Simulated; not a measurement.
**AsH3+ (doublet): correlated methods under varied settings**

What do other methods and options give for AsH3+ (doublet) at this geometry, and how long do they take?

Computed with an electronic-structure code, Gaussian basis. Level: the settings change from run to run.

9 further runs of the same task are left out: 3 that didn't finish, 6 set aside as unsound or not needed.

**1. What is computed**

The geometry is a PBE0/def2-TZVP stationary point (not a proven minimum) of the parent state, kept for this charge and spin. No spin-orbit coupling is included. The filled d shell of As may be among the frozen orbitals whatever the setting's name suggests; the logs give the count.

4 atoms, charge 1, spin multiplicity 2.

Atoms are counted from 1 here; the program's logs count them from 0.

Bond lengths: As1–H2 1.522 Å, As1–H3 1.522 Å, As1–H4 1.522 Å. Angles: H2–As1–H3 92.0°, H2–As1–H4 92.0°, H3–As1–H4 92.0°.

**2. BCCD(T) on UHF/6-31G**

in.yaml

```yaml
crystal:
  periodic: [false, false, false]
  atoms:
    - {symbol: As, position_ang: [0.000180, 0.000018, -0.032875]}
    - {symbol: H, position_ang: [1.259297, 0.013995, 0.821503]}
    - {symbol: H, position_ang: [-0.648855, 1.086822, 0.811601]}
    - {symbol: H, position_ang: [-0.623856, -1.102121, 0.810570]}
basis:
  gaussian: {orbitals: 6-31G}
total_charge: 1
magnetization: {spin_polarized: true, initial_magnetization: 1}
correlation: {method: bccd_t, electrons: outside_noble_gas}
```

Launch:

```bash
dft run in.yaml --threads 1 --pin off --events-out ev --progress --plain --max-ram 2393MiB
```

The program printed:

```text
Functional definition: HF
  name "HF"
  cite "Fock, Z. Phys. 61, 126 (1930) doi:10.1007/BF01340294"
  parent pbe
  exchange = exact_x
  correlation = 0
346 factors; integrals over basis functions are off by at most 3.3e-4 eV
mean field evaluation 1: about -60822.8029 eV, gradient 5.9e0 eV
mean field evaluation 2: about -60822.8486 eV, gradient 5.9e0 eV
mean field evaluation 4: about -60823.1161 eV, gradient 8.0e-1 eV
mean field evaluation 8: about -60823.1210 eV, gradient 3.1e-3 eV
mean field evaluation 16: about -60823.1202 eV, gradient 1.3e-1 eV
mean field evaluation 32: about -60819.9669 eV, gradient 5.9e-3 eV
mean field -60823.12104453 eV, -2235.2084709942 hartree, gradient 9.9e-6 eV, S^2 0.752442; 2 other end points of the search recorded, 0 dependent functions left out
determinant -60823.12104453 eV, -2235.2084709942 hartree, with singles and doubles -60825.23140278 eV, -2235.2860252294 hartree
determinant -60819.96686973 eV, -2235.0925572084 hartree, with singles and doubles -60822.06792106 eV, -2235.1697694207 hartree
determinant -60819.96590429 eV, -2235.0925217292 hartree, with singles and doubles -60822.05575734 eV, -2235.1693224121 hartree
14 core orbitals not correlated: weight in the atoms' cores, before any rotation towards them, 0.999 or more for the frozen orbitals, at most 0.000 for the correlated occupied ones
reference -60823.12104453 eV, -2235.2084709942 hartree; 4, 3 occupied and 17, 18 virtual orbitals, 346 factors
second order -1.50836927 eV of doubles, -0.00000000 eV of singles
cycle   1  -2.11133441 eV  change   -1.0e-1 eV  update   9.7e-3
cycle   2  -2.11510656 eV  change   -3.8e-3 eV  update   2.7e-3
cycle   3  -2.11637615 eV  change   -1.3e-3 eV  update   7.2e-4
cycle   4  -2.11661347 eV  change   -2.4e-4 eV  update   2.3e-4
cycle   5  -2.11662910 eV  change   -1.6e-5 eV  update   9.3e-5
cycle   6  -2.11661086 eV  change    1.8e-5 eV  update   2.6e-5
cycle   7  -2.11660651 eV  change    4.4e-6 eV  update   8.2e-6
perturbative correction -0.02501553 eV, -0.0009193039 hartree
Total energy: -60825.26266657 eV, -2235.2871741525 hartree
```

Run time: 1.1 s. Hardware: 1 thread of Arm Neoverse V1, shared host.

From the report: ⟨S²⟩ of the determinant 0.752 (pure doublet: 0.75); correlation -2.1416 eV; largest double amplitude 0.07.

**3. MP2 on ROHF/def2-SVPD**

in.yaml, as its differences from that of step 2:

```diff
@@ -8,5 +8,6 @@
 basis:
-  gaussian: {orbitals: 6-31G}
+  gaussian: {orbitals: def2-SVPD}
 total_charge: 1
-magnetization: {spin_polarized: true, initial_magnetization: 1}
-correlation: {method: bccd_t, electrons: outside_noble_gas}
+magnetization: {spin_polarized: false, initial_magnetization: 1}
+correlation: {method: mp2, electrons: outside_noble_gas}
+output: {forces: true}
```

Same command.

The program printed:

```text
Functional definition: HF
  name "HF"
  cite "Fock, Z. Phys. 61, 126 (1930) doi:10.1007/BF01340294"
  parent pbe
  exchange = exact_x
  correlation = 0
599 factors; integrals over basis functions are off by at most 1.0e-3 eV
mean field evaluation 1: about -60825.2124 eV, gradient 9.4e0 eV
mean field evaluation 2: about -60825.2147 eV, gradient 9.4e0 eV
mean field evaluation 4: about -60825.7193 eV, gradient 1.0e0 eV
mean field evaluation 8: about -60825.7270 eV, gradient 3.6e-4 eV
mean field -60825.72702369 eV, -2235.3042389620 hartree, gradient 6.5e-7 eV, S^2 0.750000; 0 other end points of the search recorded, 0 dependent functions left out
mean field evaluation 16: about -60825.7828 eV, gradient 2.7e-1 eV
14 core orbitals not correlated: weight in the atoms' cores, before any rotation towards them, 1.000 or more for the frozen orbitals, at most 0.000 for the correlated occupied ones
reference -60825.72702369 eV, -2235.3042389620 hartree; 4, 3 occupied and 44, 45 virtual orbitals, 599 factors
second order -2.85106948 eV of doubles, -0.03521929 eV of singles
the calculation of the forces begins
Total energy: -60828.61331246 eV, -2235.4103081178 hartree
Atom 0 at     0.000180     0.000018    -0.032875 Å, force    -0.019196    -0.001868     3.499849 eV/Å
Atom 1 at     1.259297     0.013995     0.821503 Å, force     0.520149     0.006489    -1.163799 eV/Å
Atom 2 at    -0.648855     1.086822     0.811601 Å, force    -0.255558     0.442625    -1.167815 eV/Å
Atom 3 at    -0.623856    -1.102121     0.810570 Å, force    -0.245395    -0.447246    -1.168235 eV/Å
Dipole moment:    -0.000344    -0.000033     0.062618 e Å
```

Wall time 1.7 s (1 thread of Arm Neoverse V1, shared host).

**4. CASSCF(5,4)/6-31G**

in.yaml, as its differences from that of step 3:

```diff
@@ -8,6 +8,6 @@
 basis:
-  gaussian: {orbitals: def2-SVPD}
+  gaussian: {orbitals: 6-31G}
 total_charge: 1
 magnetization: {spin_polarized: false, initial_magnetization: 1}
-correlation: {method: mp2, electrons: outside_noble_gas}
+correlation: {active_space: {window: {electrons: 5, orbitals: 4}, states: [{multiplicity: 2, weights: [0.5, 1, 0.5]}]}}
 output: {forces: true}
```

Same command.

The program printed:

```text
Functional definition: HF
  name "HF"
  cite "Fock, Z. Phys. 61, 126 (1930) doi:10.1007/BF01340294"
  parent pbe
  exchange = exact_x
  correlation = 0
598 factors; integrals over basis functions are off by at most 3.3e-8 eV
mean field evaluation 1: about -60822.8427 eV, gradient 7.5e0 eV
mean field evaluation 2: about -60822.8441 eV, gradient 7.5e0 eV
mean field evaluation 4: about -60823.1015 eV, gradient 8.2e-1 eV
mean field evaluation 8: about -60823.1018 eV, gradient 4.1e-5 eV
mean field -60823.10182113 eV, -2235.2077645473 hartree, gradient 9.6e-7 eV, S^2 0.750000; 0 other end points of the search recorded, 0 dependent functions left out
reference -60823.10182113 eV, -2235.2077645473 hartree; 18, 17 occupied and 17, 18 virtual orbitals, 598 factors
state -60823.41032331 eV, -2235.2191017933 hartree
state -60820.09100007 eV, -2235.0971189142 hartree
state -60819.92678401 eV, -2235.0910840855 hartree
the calculation of the forces begins
WARN: the results are in doubt because the forces break the atoms' symmetry
Total energy: -60820.87977687 eV, -2235.1261059268 hartree
Atom 0 at     0.000180     0.000018    -0.032875 Å, force    -1.312044     0.789532    -2.262362 eV/Å
Atom 1 at     1.259297     0.013995     0.821503 Å, force     1.607230    -0.316975     1.348501 eV/Å
Atom 2 at    -0.648855     1.086822     0.811601 Å, force    -0.209944     0.301509     0.145856 eV/Å
Atom 3 at    -0.623856    -1.102121     0.810570 Å, force    -0.085243    -0.774066     0.768005 eV/Å
Dipole moment:     0.012067    -0.043615     0.435919 e Å
In doubt: the forces break the atoms' symmetry
```

Wall time 1.4 s (1 thread of Arm Neoverse V1, shared host).

From the report: 24 determinants; active occupations (of the averaged states) 1.75, 1.73, 1.48, 0.04. Mind the lines of doubt at the end of the log.

**5. CCSDT(Q)/B/6-31G**

in.yaml, as its differences from that of step 4:

```diff
@@ -11,3 +11,4 @@
 magnetization: {spin_polarized: false, initial_magnetization: 1}
-correlation: {active_space: {window: {electrons: 5, orbitals: 4}, states: [{multiplicity: 2, weights: [0.5, 1, 0.5]}]}}
-output: {forces: true}
+hamiltonian: {xc: {name: PBE0}}
+correlation: {method: ccsdt_q_b, electrons: outside_noble_gas}
+scf: {omitted_lower_state_checks: [cluster_reference]}
```

Launched as before.

The program printed:

```text
Functional definition: PBE0
  name "PBE0"
  cite "Adamo & Barone, J. Chem. Phys. 110, 6158 (1999) doi:10.1063/1.478522"
  cite "Perdew, Burke & Ernzerhof, Phys. Rev. Lett. 77, 3865 (1996) doi:10.1103/PhysRevLett.77.3865"
  parent pbe
  parameter a = 0.25
  parameter kappa = 0.804
  parameter beta = 0.06672455060314922
  exchange = (1 - a)*pbe_x(kappa = kappa, mu = beta*pi^2/3) + a*exact_x
  correlation = pbe_c(beta = beta)
these checks for a lower state are left out or cut short: cluster_reference
598 factors; integrals over basis functions are off by at most 3.3e-8 eV
mean field evaluation 1: about -60861.5878 eV, gradient 7.1e0 eV
mean field evaluation 2: about -60861.6432 eV, gradient 7.0e0 eV
mean field evaluation 4: about -60861.8061 eV, gradient 1.1e0 eV
mean field evaluation 8: about -60861.8070 eV, gradient 2.8e-3 eV
mean field -60861.80698838 eV, -2236.6301532086 hartree, gradient 2.0e-6 eV, S^2 0.750000; 0 other end points of the search recorded, 0 dependent functions left out
14 core orbitals not correlated: weight in the atoms' cores, before any rotation towards them, 0.999 or more for the frozen orbitals, at most 0.000 for the correlated occupied ones
reference -60822.92227727 eV, -2235.2011664323 hartree; 4, 3 occupied and 17, 18 virtual orbitals, 598 factors
second order -1.55770650 eV of doubles, -0.10920800 eV of singles
cycle   1  -2.04392846 eV  change   -3.8e-1 eV  update   5.4e-2
cycle   2  -2.27017241 eV  change   -2.3e-1 eV  update   2.4e-2
cycle   3  -2.28063930 eV  change   -1.0e-2 eV  update   5.8e-3
cycle   4  -2.28461192 eV  change   -4.0e-3 eV  update   2.3e-3
cycle   5  -2.28414338 eV  change    4.7e-4 eV  update   1.0e-3
cycle   6  -2.28423075 eV  change   -8.7e-5 eV  update   4.2e-4
cycle   7  -2.28438231 eV  change   -1.5e-4 eV  update   1.2e-4
cycle   8  -2.28435092 eV  change    3.1e-5 eV  update   3.9e-5
cycle   9  -2.28436101 eV  change   -1.0e-5 eV  update   9.9e-6
cycle  10  -2.28436299 eV  change   -2.0e-6 eV  update   3.1e-6
cycle  11  -2.28436384 eV  change   -8.6e-7 eV  update   1.0e-6
cycle  12  -2.28436334 eV  change    5.0e-7 eV  update   3.2e-7
perturbative correction -0.00058807 eV, -0.0000216111 hartree
Total energy: -60825.20722868 eV, -2235.2851368478 hartree
Checks for a lower state left out: cluster_reference
```

It took 4.1 s on 1 thread of Arm Neoverse V1, shared host.

From the report: correlation -2.2850 eV; T1 0.018; largest double amplitude 0.07. The orbitals are Kohn-Sham ones, so correlation energy and T1 don't compare with those on Hartree-Fock orbitals.

**6. MRCISD+Q(relaxed)(1,7)/6-31G**

in.yaml, as its differences from that of step 5:

```diff
@@ -11,4 +11,3 @@
 magnetization: {spin_polarized: false, initial_magnetization: 1}
-hamiltonian: {xc: {name: PBE0}}
-correlation: {method: ccsdt_q_b, electrons: outside_noble_gas}
-scf: {omitted_lower_state_checks: [cluster_reference]}
+hamiltonian: {pseudopotentials: {relativity: scalar}}
+correlation: {method: fic_mrcisd_q_relaxed, electrons: valence, active_space: {window: {electrons: 1, orbitals: 7}}}
```

Launched as before.

The program printed:

```text
Functional definition: HF
  name "HF"
  cite "Fock, Z. Phys. 61, 126 (1930) doi:10.1007/BF01340294"
  parent pbe
  exchange = exact_x
  correlation = 0
349 factors; integrals over basis functions are off by at most 3.1e-4 eV
mean field evaluation 1: about -61359.2501 eV, gradient 1.0e1 eV
mean field evaluation 2: about -61359.2794 eV, gradient 1.0e1 eV
mean field evaluation 4: about -61359.5457 eV, gradient 1.0e0 eV
mean field evaluation 8: about -61359.5481 eV, gradient 8.0e-5 eV
mean field -61359.54813048 eV, -2254.9218027997 hartree, gradient 2.1e-6 eV, S^2 0.750000; 0 other end points of the search recorded, 0 dependent functions left out
reference -61359.54813048 eV, -2254.9218027997 hartree; 18, 17 occupied and 17, 18 virtual orbitals, 349 factors
state -61359.54813048 eV, -2254.9218027997 hartree
contracted CI cycle   1: correlation 0.00000000 eV, 0.0000000000 hartree, residual 3.65e1 eV
contracted CI cycle   2: correlation -5.28476776 eV, -0.1942116330 hartree, residual 4.65e0 eV
contracted CI cycle   3: correlation -5.50454154 eV, -0.2022881704 hartree, residual 1.28e0 eV
contracted CI cycle   4: correlation -5.52189257 eV, -0.2029258090 hartree, residual 3.55e-1 eV
contracted CI cycle   5: correlation -5.52323094 eV, -0.2029749933 hartree, residual 8.21e-2 eV
contracted CI cycle   6: correlation -5.52330620 eV, -0.2029777590 hartree, residual 2.36e-2 eV
contracted CI cycle   7: correlation -5.52331163 eV, -0.2029779587 hartree, residual 5.65e-3 eV
contracted CI cycle   8: correlation -5.52331201 eV, -0.2029779726 hartree, residual 1.48e-3 eV
state -61359.54813048 eV, -2254.9218027997 hartree; corrected -61365.39121182 eV, -2255.1365320781 hartree
WARN: 6 active orbitals are nearly empty or full. The corrections depend on them more than the energy does, and are more stable in an active space without them
Total energy: -61365.39121182 eV, -2255.1365320781 hartree
Relativity: scalar
```

It took 2 s on 1 thread of Arm Neoverse V1, shared host.

From the report: 5 determinants; active occupations 1.00, 0.00, 0.00, 0.00, 0.00, 0.00, 0.00. 

(Continued in part 2 of 2.)
